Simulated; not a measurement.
# An interface of Ta on Li, part 2 of 2

Aim: for Li, strain Ta to the base's plane, then build the interface, and read its line-up and energy.

DFT r2SCAN, scalar-relativistic, plane waves, PAW. The steps go on from the part before.

### Step 4. Single point of the strained film

The input, input.yaml:

```yaml
crystal:
  lattice:
    - [3.0541148614, -0.0233664737, 0.4983008804]
    - [-1.5472933906, 2.6799907667, 0.0]
    - [1.8934946613, 1.0932096524, 2.7658808457]
  atoms:
    - { symbol: Ta, position: [0.0, 0.0, 0.0] }
basis:
  ecutwfc: 500
kpoints:
  mp_grid: { grid: [12, 12, 15] }
hamiltonian:
  xc: r2scan
scf:
  occupations: { method: gaussian, width: 0.1 }
output:
  forces: true
  stress: true
  eigenvalues: true
```

Output:

```text
Warning: RAYON_NUM_THREADS=1 ignored (pool sized by the plan → 1); use --threads N
Engine: dft, aarch64-unknown-linux-gnu
Pseudopotentials: kind: paw
Pseudopotential: Ta, paw, valence charge 13, recommended cutoff 500 eV (meta_gga), Ta.paw
Functional definition: r2SCAN
  parameter k0 = 0.174
  parameter k1 = 0.065
  parameter a1 = 4.9479
  exchange = r2scan_x(k0 = k0, k1 = k1, a1 = a1)
  correlation = r2scan_c
Crystal: 1 atoms, lattice volume = 19.167 Å³
Basis set: ecut = 500 eV, 477 PW (Γ), exchange–correlation on 96×96×108 points (64 copies of the dense FFT grid, shifted against one another)
Bands: 11, of which v1, the nominal top of the filled ones, is band 7 counted from 1 (6 counted from 0)
Symmetry: 4 space group operations
Space group: C2/m (ITA 12), of the structure as read, at distance tolerance 2.7e-5 Å
k-points: 589 of 2160
Non-local potential: Ta, projectors of the file, l = 0: 3, l = 1: 2, l = 2: 2, l = 3: 1
PAW form: soft (Blöchl's): semilocal exchange-correlation on the pseudo side does not see the compensation charge
PAW frozen core: Ta, regenerated for the run's functional (the file was generated under x = pbe(κ = 0.804, μ = 0.2195149727645171), c = pbe(β = 0.06672455060314922))
PAW one-centre angular grid: Ta, 590 points (default); XC on 160 Gauss nodes
Initial density: superposition of atomic densities (neutral atoms: chi_scale 0, normalization atom), corrected by the library's trained network
Initial wavefunctions: pseudopotential atomic-orbital guess
Functional: x = r2scan, c = r2scan; τ floored in thin density (d = 2e-4 eV/Å³)
SCF iter   1: F=—  HF=-9944.133103 eV  |F-HF|=—  |Δ(HF+E_count)|=         —  Δρ=8.37e-3  dr2=7.15e-3  dr2_τ=1.52e-2  ethr=1.77e-3  ⟨swp⟩=5.3  Hψ=39311  notcnv=0
preconditioner: auto → none  [metal: Δε(μ)=0.007 eV  Ē_g=8.231 eV  σ=0.100 eV  W_gap=0.04  n_scr=2 (ndim 8)  ℏωp=19.0 eV  f_vac=0.000  D(μ)=1.30/eV (n_scr^D=12)  sad-step TF]
SCF iter   2: F=—  HF=-9944.146634 eV  |F-HF|=—  |Δ(HF+E_count)|=   1.35e-2  Δρ=5.15e-3  dr2=2.35e-3  dr2_τ=2.87e-4  ethr=5.50e-5  ⟨swp⟩=2.1  Hψ=12656  notcnv=0  defer=1
SCF iter   3: F=—  HF=-9944.147616 eV  |F-HF|=—  |Δ(HF+E_count)|=   9.82e-4  Δρ=6.15e-4  dr2=8.57e-5  dr2_τ=1.63e-5  ethr=1.81e-5  ⟨swp⟩=2.3  Hψ=8416  notcnv=0  defer=1
SCF iter   4: F=—  HF=-9944.147601 eV  |F-HF|=—  |Δ(HF+E_count)|=   1.59e-5  Δρ=2.66e-4  dr2=5.42e-6  dr2_τ=1.39e-6  ethr=6.59e-7  ⟨swp⟩=2.3  Hψ=8527  notcnv=0  defer=1
SCF iter   5: F=—  HF=-9944.147604 eV  |F-HF|=—  |Δ(HF+E_count)|=   3.11e-6  Δρ=3.54e-5  dr2=1.00e-7  dr2_τ=7.64e-8  ethr=4.17e-8  ⟨swp⟩=3.0  Hψ=10490  notcnv=0  defer=3
SCF iter   6: F=-9944.147604 eV  HF=-9944.147604 eV  |F-HF|=2.11e-9  |Δ(HF+E_count)|=   6.38e-8  Δρ=5.90e-6  dr2=3.68e-9  dr2_τ=3.39e-10  ethr=7.69e-10  ⟨swp⟩=6.6  Hψ=30540  notcnv=0
SCF 1 converged in 6 iterations: F = -9944.147604 eV  dr2 = 3.68e-9
SCF converged after 6 iterations
Free energy (F): -9944.147604 eV
Harris-Foulkes:  -9944.147604 eV  (|F-HF|=2.11e-9)
Internal energy: -9944.141107 eV  (E = F + TS)
E sigma→0 (E₀):  -9944.144355 eV
Entropy (-TS):   -0.006497 eV (-6.497 meV/atom)
Fermi energy:    17.322780 eV
--- Per-component energies (eV) ---
  E_band       = -133.592904
  E_kinetic    = 365.395041
  E_local      = -593.395151  (includes V_loc(G=0)·N_el)
  E_nonlocal   = 14.790733
  E_hartree    = 204.886276
  E_xc         = -203.749640
  E_vxc        = -221.147165  (∫ρ·V_xc dr)
  E_paw        = -8422.786676  (= ΣΔE_a)
  E_vpaw       = -120.200579  (= ΣTr[D̂ρ^β])
  E_aug_tail   = 0.000083  (compensation charges beyond the density's cutoff)
  E_vtau       = 11.190822  (kinetic-family band-sum trace: ∫τ·v_τ [+ j·A + Jᵃ·Aᵃ] dr)
  E_ewald      = -1308.525492
  E_core_change = -0.756280  (= ΣΔE_core)
  E_smearing   = -0.006497  (= −TS)
  E_closure    = 0.000000  (closes the sum)
  Σ components = -9944.147604   (vs F -9944.147604, Δ=0.00e0)
--- Forces (eV/Å), atoms counted from 1 ---
  atom   1  Ta     0.00000000     0.00000000    -0.00000000
  max |Σ_I F_I| component: 6.16e-33 eV/Å
--- Stress (GPa, compression-positive) ---
      -16.073196      -8.472244      -3.370386
       -8.472244      -6.290291      -1.945894
       -3.370387      -1.945894      -0.746516
  P = ⅓ Tr σ = -7.7033 GPa (-77.033 kbar)
--- Band table (eV; the first three rows and the last of 589) ---
  k-point 0: bands = ["-51.8277", "-17.4214", "-17.0796", "-16.9059", "9.1832", "16.5610", "17.5840", "19.9869", "20.6206", "22.4571", "30.3201"]
  k-point 1: bands = ["-51.8209", "-17.4158", "-17.1010", "-16.9750", "9.3934", "16.6791", "17.8039", "19.8475", "20.2469", "22.2665", "30.7025"]
  k-point 2: bands = ["-51.8014", "-17.4000", "-17.1669", "-17.1612", "9.9911", "17.0163", "18.4530", "19.3736", "19.4776", "21.8102", "31.6225"]
  k-point 588: bands = ["-51.7803", "-18.0953", "-17.2075", "-16.9171", "12.5110", "16.5868", "16.8080", "20.6091", "22.7895", "23.8891", "26.3230"]
```

It took 15 s on 1 thread of an Arm CPU, shared host; peak memory 0.48 GiB.

### Step 5. Building the stack

4 atoms of Ta (111) lie on 4 atoms of Li (111), repeated as a superlattice. The planes that meet are Li and Ta at one interface, Li and Ta at the other. The film continues the base's lattice.

The stack as built. Layers, bottom to top:

| plane | atoms per cell | height over the lowest (Å) |
| --- | --- | --- |
| 1 | Li | 0.00 |
| 2 | Li | 2.53 |
| 3 | Li | 5.05 |
| 4 | Li | 7.58 |
| 5 | Ta | 10.00 |
| 6 | Ta | 12.31 |
| 7 | Ta | 14.62 |
| 8 | Ta | 16.93 |

### Step 6. The interface relaxed

The input, input.yaml:

```yaml
crystal:
  lattice:
    - [3.0945867811, 0.0, 0.0]
    - [-1.5472933906, 2.6799907667, 0.0]
    - [15.4125653692, 8.8984487648, 19.3513617445]
  atoms:
    - { symbol: Li, position: [0.4950855559, 0.247542778, 0.0258379749] }
    - { symbol: Li, position: [0.2946775369, 0.1473387684, 0.1564086066] }
    - { symbol: Li, position: [0.0942695178, 0.0471347589, 0.2869792382] }
    - { symbol: Li, position: [-0.1061385013, -0.0530692506, 0.4175498699] }
    - { symbol: Ta, position: [-0.1061385013, -0.0530692506, 0.5425498699] }
    - { symbol: Ta, position: [0.0942695178, 0.0471347589, 0.6619792382] }
    - { symbol: Ta, position: [0.2946775369, 0.1473387684, 0.7814086066] }
    - { symbol: Ta, position: [0.4950855559, 0.247542778, 0.9008379749] }
basis:
  ecutwfc: 500
kpoints:
  mp_grid: { grid: [12, 12, 2] }
hamiltonian:
  xc: r2scan
scf:
  occupations: { method: gaussian, width: 0.1 }
output:
  forces: true
  stress: true
  eigenvalues: true
  populations: true
relax:
  adjacent_minimum: "off"
  f_tol: 0.02
  max_steps: 70
  cell: { fix: [a, b, gamma], stress_tol: 0.15 }
```

Output:

```text
Warning: RAYON_NUM_THREADS=1 ignored (pool sized by the plan → 1); use --threads N
[... 2 set-up lines as earlier in the session ...]
Pseudopotential: Li, paw, valence charge 3, recommended cutoff 500 eV (meta_gga), Li.paw
[... 7 set-up lines as earlier in the session ...]
Crystal: 8 atoms, lattice volume = 160.490 Å³
Basis set: ecut = 500 eV, 4099 PW (Γ), exchange–correlation on 96×96×768 points (64 copies of the dense FFT grid, shifted against one another)
Bands: 40, of which v1, the nominal top of the filled ones, is band 32 counted from 1 (31 counted from 0)
[... 1 set-up line as earlier in the session ...]
Space group: C2/m (ITA 12), of the structure as read, at distance tolerance 5.4e-5 Å
k-points: 86 of 288
Non-local potential: Li, projectors of the file, l = 0: 3, l = 1: 2, l = 2: 1
[... 3 set-up lines as earlier in the session ...]
PAW one-centre angular grid: Li, 302 points (default); XC on 327 of its mesh's 2665 points in the sphere
[... 4 set-up lines as earlier in the session ...]
SCF iter   1: F=—  HF=-40596.117675 eV  |F-HF|=—  |Δ(HF+E_count)|=         —  Δρ=8.60e-3  dr2=4.17e0  dr2_τ=7.53e-2  ethr=1.77e-3  ⟨swp⟩=7.8  Hψ=15643  notcnv=0
preconditioner: auto → Kerker (q_TF=auto, 2.341 Å⁻¹)  [metal: Δε(μ)=0.024 eV  Ē_g=3.860 eV  σ=0.100 eV  W_gap=0.14  n_scr=14 (ndim 8)  ℏωp=14.4 eV  f_vac=0.000  D(μ)=5.87/eV (n_scr^D=50)]
SCF iter   2: F=—  HF=-40596.111793 eV  |F-HF|=—  |Δ(HF+E_count)|=   5.88e-3  Δρ=4.15e-3  dr2=6.91e-1  dr2_τ=2.55e-3  ethr=1.77e-3  ⟨swp⟩=1.1  Hψ=4139  notcnv=0  defer=21
SCF iter   3: F=—  HF=-40596.105523 eV  |F-HF|=—  |Δ(HF+E_count)|=   6.27e-3  Δρ=1.16e-3  dr2=1.05e-2  dr2_τ=5.05e-4  ethr=1.08e-3  ⟨swp⟩=1.0  Hψ=3248  notcnv=0  defer=92
SCF iter   4: F=—  HF=-40596.105688 eV  |F-HF|=—  |Δ(HF+E_count)|=   1.66e-4  Δρ=6.86e-4  dr2=2.42e-3  dr2_τ=1.39e-4  ethr=1.65e-5  ⟨swp⟩=1.9  Hψ=3500  notcnv=0  defer=105
SCF iter   5: F=—  HF=-40596.105629 eV  |F-HF|=—  |Δ(HF+E_count)|=   5.93e-5  Δρ=2.55e-4  dr2=5.01e-4  dr2_τ=1.09e-5  ethr=3.78e-6  ⟨swp⟩=2.0  Hψ=4007  notcnv=0  defer=105
SCF iter   6: F=—  HF=-40596.105629 eV  |F-HF|=—  |Δ(HF+E_count)|=   1.19e-7  Δρ=6.09e-5  dr2=2.58e-5  dr2_τ=4.95e-7  ethr=7.82e-7  ⟨swp⟩=1.9  Hψ=3568  notcnv=0  defer=105
SCF iter   7: F=—  HF=-40596.105594 eV  |F-HF|=—  |Δ(HF+E_count)|=   3.53e-5  Δρ=1.83e-5  dr2=4.11e-6  dr2_τ=4.91e-8  ethr=4.03e-8  ⟨swp⟩=2.0  Hψ=4300  notcnv=0  defer=153
SCF iter   8: F=—  HF=-40596.105594 eV  |F-HF|=—  |Δ(HF+E_count)|=   5.13e-8  Δρ=4.85e-6  dr2=1.27e-7  dr2_τ=6.82e-9  ethr=6.42e-9  ⟨swp⟩=1.1  Hψ=3258  notcnv=0  defer=153
SCF iter   9: F=-40596.105594 eV  HF=-40596.105594 eV  |F-HF|=4.15e-9  |Δ(HF+E_count)|=   2.98e-9  Δρ=1.39e-6  dr2=9.88e-9  dr2_τ=2.34e-10  ethr=1.56e-10  ⟨swp⟩=11.2  Hψ=13926  notcnv=0
SCF 1 converged in 9 iterations: F = -40596.105594 eV  dr2 = 9.88e-9
relax step   1: F+E_penalty+E_count = -40596.10559361 eV  Δ(F+E_penalty+E_count) = +0.000e0 eV  max|allowed force component| = 4.675e-1 eV/Å  Δτ_max = 0.0000 Å  P = -5.878 GPa  Ω = 160.490 Å³  fix = [a, b, gamma]  reactions: a -12.752, b -3.786 GPa; gamma +5.177 GPa/rad  (9 SCF iters, dr2 threshold 1.00e-7 eV, accepted)
[... 16 lines left out ...]
relax step   2: F+E_penalty+E_count = -40596.08261340 eV  Δ(F+E_penalty+E_count) = +2.298e-2 eV  max|allowed force component| = 7.999e-1 eV/Å  Δτ_max = 0.1942 Å  P = -2.986 GPa  Ω = 160.605 Å³  energy of the carried Pulay correction = -2.240e-5 eV  fix = [a, b, gamma]  (8 SCF iters, dr2 threshold 8.00e-7 eV, rejected (line search))
[... 15 lines left out ...]
relax step   3: F+E_penalty+E_count = -40596.15329472 eV  Δ(F+E_penalty+E_count) = -4.770e-2 eV  max|allowed force component| = 4.475e-2 eV/Å  Δτ_max = 0.0931 Å  P = -4.874 GPa  Ω = 160.597 Å³  energy of the carried Pulay correction = -2.092e-5 eV  fix = [a, b, gamma]  reactions: a -11.604, b -2.992 GPa; gamma +4.972 GPa/rad  (11 SCF iters, accepted)
[... 13 lines left out ...]
relax step   4: F+E_penalty+E_count = -40596.16052961 eV  Δ(F+E_penalty+E_count) = -7.235e-3 eV  max|allowed force component| = 3.869e-2 eV/Å  Δτ_max = 0.0646 Å  P = -4.787 GPa  Ω = 160.641 Å³  energy of the carried Pulay correction = -2.957e-5 eV  fix = [a, b, gamma]  reactions: a -11.307, b -3.139 GPa; gamma +4.716 GPa/rad  (8 SCF iters, dr2 threshold 1.25e-7 eV, accepted)
[... 12 lines left out ...]
relax step   5: F+E_penalty+E_count = -40596.16148007 eV  Δ(F+E_penalty+E_count) = -9.505e-4 eV  max|allowed force component| = 5.825e-3 eV/Å  Δτ_max = 0.0116 Å  P = -4.841 GPa  Ω = 160.977 Å³  energy of the carried Pulay correction = -9.511e-5 eV  fix = [a, b, gamma]  reactions: a -11.264, b -3.229 GPa; gamma +4.639 GPa/rad  (7 SCF iters, dr2 threshold 1.05e-7 eV, accepted)
[... 11 lines left out ...]
relax step   6: F+E_penalty+E_count = -40596.16160002 eV  Δ(F+E_penalty+E_count) = -1.200e-4 eV  max|allowed force component| = 5.821e-3 eV/Å  Δτ_max = 0.0000 Å  P = -4.841 GPa  Ω = 160.977 Å³  fix = [a, b, gamma]  reactions: a -11.262, b -3.229 GPa; gamma +4.637 GPa/rad  stress off target by 4.78e-2 GPa on what of the cell is left free  SCF on the basis re-selected at this cell (its energy is not comparable with the rows above)  (6 SCF iters)
basis re-selected at this cell: Δ(F+E_penalty+E_count) = -1.200e-4 eV, ΔP = +0.000 GPa vs the last step (what re-selecting the basis moved, of the pressure what is left beyond the Pulay correction that the steps carried, after the strain that the cell walked since its last selection, with what the two solves' SCF thresholds leave and, on support functions, any second-order correction that the steps lacked; it is no measure of the basis error at this ecutwfc). This SCF's stress stands 4.78e-2 GPa from its target on what of the cell is left free (relax.cell.stress_tol is 1.50e-1 GPa) and its largest allowed force component is 5.82e-3 eV/Å (relax.f_tol is 2.00e-2 eV/Å): within both
SCF converged after 6 iterations
Free energy (F): -40596.161600 eV
Harris-Foulkes:  -40596.161600 eV  (|F-HF|=1.46e-11)
Internal energy: -40596.127336 eV  (E = F + TS)
E sigma→0 (E₀):  -40596.144468 eV
Entropy (-TS):   -0.034264 eV (-4.283 meV/atom)
Fermi energy:    8.666813 eV
--- Per-component energies (eV) ---
  E_band       = -1270.755450
  E_kinetic    = 1543.029570
  E_local      = -20342.780562  (includes V_loc(G=0)·N_el)
  E_nonlocal   = -74.784300
  E_hartree    = 9518.048705
  E_xc         = -851.884678
  E_vxc        = -937.266482  (∫ρ·V_xc dr)
  E_paw        = -33777.734495  (= ΣΔE_a)
  E_vpaw       = -543.135179  (= ΣTr[D̂ρ^β])
  E_aug_tail   = -0.000071  (compensation charges beyond the density's cutoff)
  E_vtau       = 48.085276  (kinetic-family band-sum trace: ∫τ·v_τ [+ j·A + Jᵃ·Aᵃ] dr)
  E_ewald      = 3393.003616
  E_core_change = -3.025121  (= ΣΔE_core)
  E_smearing   = -0.034264  (= −TS)
  E_closure    = 0.000000  (closes the sum)
  Σ components = -40596.161600   (vs F -40596.161600, Δ=0.00e0)
--- Forces (eV/Å), atoms counted from 1 ---
  atom   1  Li    -0.00165394    -0.00095490     0.00540350
  atom   2  Li    -0.00049276    -0.00028449    -0.00582129
  atom   3  Li     0.00049276     0.00028449     0.00582129
  atom   4  Li     0.00165394     0.00095490    -0.00540350
  atom   5  Ta     0.00010325     0.00005961     0.00341189
  atom   6  Ta    -0.00025939    -0.00014976     0.00207435
  atom   7  Ta     0.00025939     0.00014976    -0.00207435
  atom   8  Ta    -0.00010325    -0.00005961    -0.00341189
  max |Σ_I F_I| component: 2.17e-19 eV/Å
--- Stress (GPa, compression-positive) ---
       -8.848261      -2.777922       0.136216
       -2.777922      -5.640593       0.078645
        0.136216       0.078645      -0.033502
  P = ⅓ Tr σ = -4.8408 GPa (-48.408 kbar)
--- Band table (eV; the first three rows and the last of 86) ---
  k-point 0: bands = ["-60.7341", "-60.7330", "-60.3581", "-60.2770", "-39.4456", "-39.4367", "-38.9374", "-38.9374", "-27.0457", "-26.8509", "-26.3190", "-26.2937", "-26.2456", "-26.2208", "-26.2196", "-25.9671", "-25.9522", "-25.9019", "-25.7352", "-25.6996", "0.9651", "2.0951", "3.4711", "4.2600", "5.1136", "5.7858", "6.6517", "7.7068", "8.1552", "8.4367", "8.9616", "9.0120", "9.3149", "9.4867", "9.6350", "9.9575", "10.3468", "10.3965", "10.5871", "10.7791"]
[... 3 lines left out ...]
--- Relaxed structure (5 steps of the walk, 4 accepted, 1 SCFs on fresh bases) ---
  F+E_penalty+E_count = -40596.16160002 eV   max|allowed force component| = 5.821e-3 eV/Å   (the final SCF, on the basis selected at the relaxed cell)
  cell:  # Å, volume = 160.9773 Å³
    - [3.094219527991032, -0.00021203369249413003, -0.047674033406216836]
    - [-1.5472933906099673, 2.6799907666942446, 1.9281779109597492e-11]
    - [15.112006808217927, 8.7249211987706, 19.102745011714955]
  atoms:
    - { symbol: Li, position: [0.458513342138213, 0.22925667108160652, 0.02392397549232363] }
    - { symbol: Li, position: [0.2756994858894799, 0.13784974295724017, 0.1571277681538813] }
    - { symbol: Li, position: [0.11324756876051967, 0.056623784392759946, 0.2862600766461187] }
    - { symbol: Li, position: [-0.06956628748821281, -0.0347831437316064, 0.4194638693076763] }
    - { symbol: Ta, position: [-0.1834396895353656, -0.09171984475518258, 0.545989228188891] }
    - { symbol: Ta, position: [0.0746450390020943, 0.037322519513547814, 0.6622987041396811] }
    - { symbol: Ta, position: [0.31430201564790483, 0.15715100783645264, 0.7810891406603189] }
    - { symbol: Ta, position: [0.5723867441853656, 0.2861933721051826, 0.8973986166111089] }
--- Löwdin populations: 8 sites ---
  site symbol       q [e]
     0     Li      2.7613
     1     Li      2.9172
     2     Li      2.9172
     3     Li      2.7613
     4     Ta     13.0064
     5     Ta     12.8794
     6     Ta     12.8794
     7     Ta     13.0064
  spilling = 0.013616 (of n_electrons = 64.000000)
```

Run time: 7.5 min. Hardware: 1 thread of an Arm CPU, shared host; peak memory 1.2 GiB.

Relaxation path:

| step | E - E(step 1) (eV/cell) | largest force component (eV/Å) | pressure (GPa) | volume (Å³) |
| --- | --- | --- | --- | --- |
| 1 | 0.0000 | 0.4675 | -5.88 | 160.49 |
| 2 | 0.0230 | 0.7999 | -2.99 | 160.60 |
| 3 | -0.0477 | 0.0448 | -4.87 | 160.60 |
| 4 | -0.0549 | 0.0387 | -4.79 | 160.64 |
| 5 | -0.0559 | 0.0058 | -4.84 | 160.98 |
| 6 | -0.0560 | 0.0058 | -4.84 | 160.98 |

Step 1 is the start. Step 6 repeats the geometry before it on a plane-wave basis chosen anew for that cell, so its energy need not be comparable with the rows above. The walk judges its steps with a correction for the finite basis (Pulay term) that this column leaves out, so accepted steps can climb here and lower ones be refused.

|  | before | after | change |
| --- | --- | --- | --- |
| a (Å) | 3.095 | 3.095 | 0.0 % |
| b (Å) | 3.095 | 3.095 | 0.0 % |
| c (Å) | 26.291 | 25.873 | -1.6 % |
| β (°) | 54.11 | 55.07 | +1.8 % |
| volume (Å³/atom) | 20.06 | 20.12 | +0.3 % |
| shortest distance (Å) | 2.781 | 2.737 | -1.6 % |
| space group (0.01 Å) | C2/m | C2/m | same |

Forces and stress were held to the start's 4 operations: a distortion of lower symmetry was not tested.

Plane-averaged electrostatic potential energy of an electron across the stack, counted from the Fermi level:

z (Å), V (eV) and a bar:
```
     0.00      -0.99 ##########################
     0.40      -3.98 #####################
     0.81      -2.51 #######################
     1.21       0.77 ############################
     1.62       1.94 ##############################
     2.02       1.73 ##############################
     2.43      -0.09 ###########################
     2.83      -3.61 ######################
     3.24      -3.83 #####################
     3.44      -2.27 ########################
     3.84       0.94 ############################
     4.25       1.88 ##############################
     4.65       1.34 #############################
     5.05      -1.21 #########################
     5.46      -4.24 #####################
     5.86      -2.95 #######################
     6.27       0.56 ############################
     6.67       1.90 ##############################
     7.08       1.80 ##############################
     7.48       0.22 ###########################
     7.89      -3.18 ######################
     8.29      -3.62 ######################
     8.69      -0.17 ###########################
     9.10       1.61 ##############################
     9.50      -0.04 ###########################
     9.71      -2.72 #######################
    10.11     -11.08 ##########
    10.51     -17.87 
    10.92     -14.57 #####
    11.32      -5.88 ##################
    11.73      -1.48 #########################
    12.13      -5.77 ##################
    12.54     -14.52 #####
    12.94     -17.80 
    13.34     -10.83 ###########
    13.75      -2.93 #######################
    14.15      -1.68 #########################
    14.56      -8.24 ###############
    14.96     -16.63 ##
    15.37     -16.51 ##
    15.77      -8.10 ###############
    15.97      -4.24 #####################
    16.38      -1.74 ########################
    16.78      -7.64 ###############
    17.19     -16.14 ###
    17.59     -17.09 #
    17.99      -9.07 #############
    18.40      -1.39 #########################
    18.80       1.52 #############################
    19.21       0.76 ############################
```

Site by site:

| atom | Löwdin electrons |
| --- | --- |
| Li1 | 2.76 |
| Li2 | 2.92 |
| Li3 | 2.92 |
| Li4 | 2.76 |
| Ta5 | 13.01 |
| Ta6 | 12.88 |
| Ta7 | 12.88 |
| Ta8 | 13.01 |

The Löwdin counts miss 0.87 of the 64 electrons, which the atomic orbitals do not span, so they are no charges.

The plane's vectors are held, so a pressure remains.

### Step 7. What the interface gives

| quantity | value |
| --- | --- |
| distance across the interface (one of the two) | 2.46 Å |
| slope of the mean potential in base and film | 0.000, 0.000 eV/Å |

### Step 8. What came out

What follows sums up all 2 parts.

```
                                quantity                                                                            value
strain of the film in the plane (xx, yy)                                                                   +4.0 %, +4.0 %
               strain energy of the film  -69 meV/atom (negative: the film found a lower structure, or the meshes differ)
```

**Reading.** Strained to the base's plane, the film's bulk left its structure, so no offsets or interface energies are read from this stack. Spin-orbit coupling is left out for Ta.
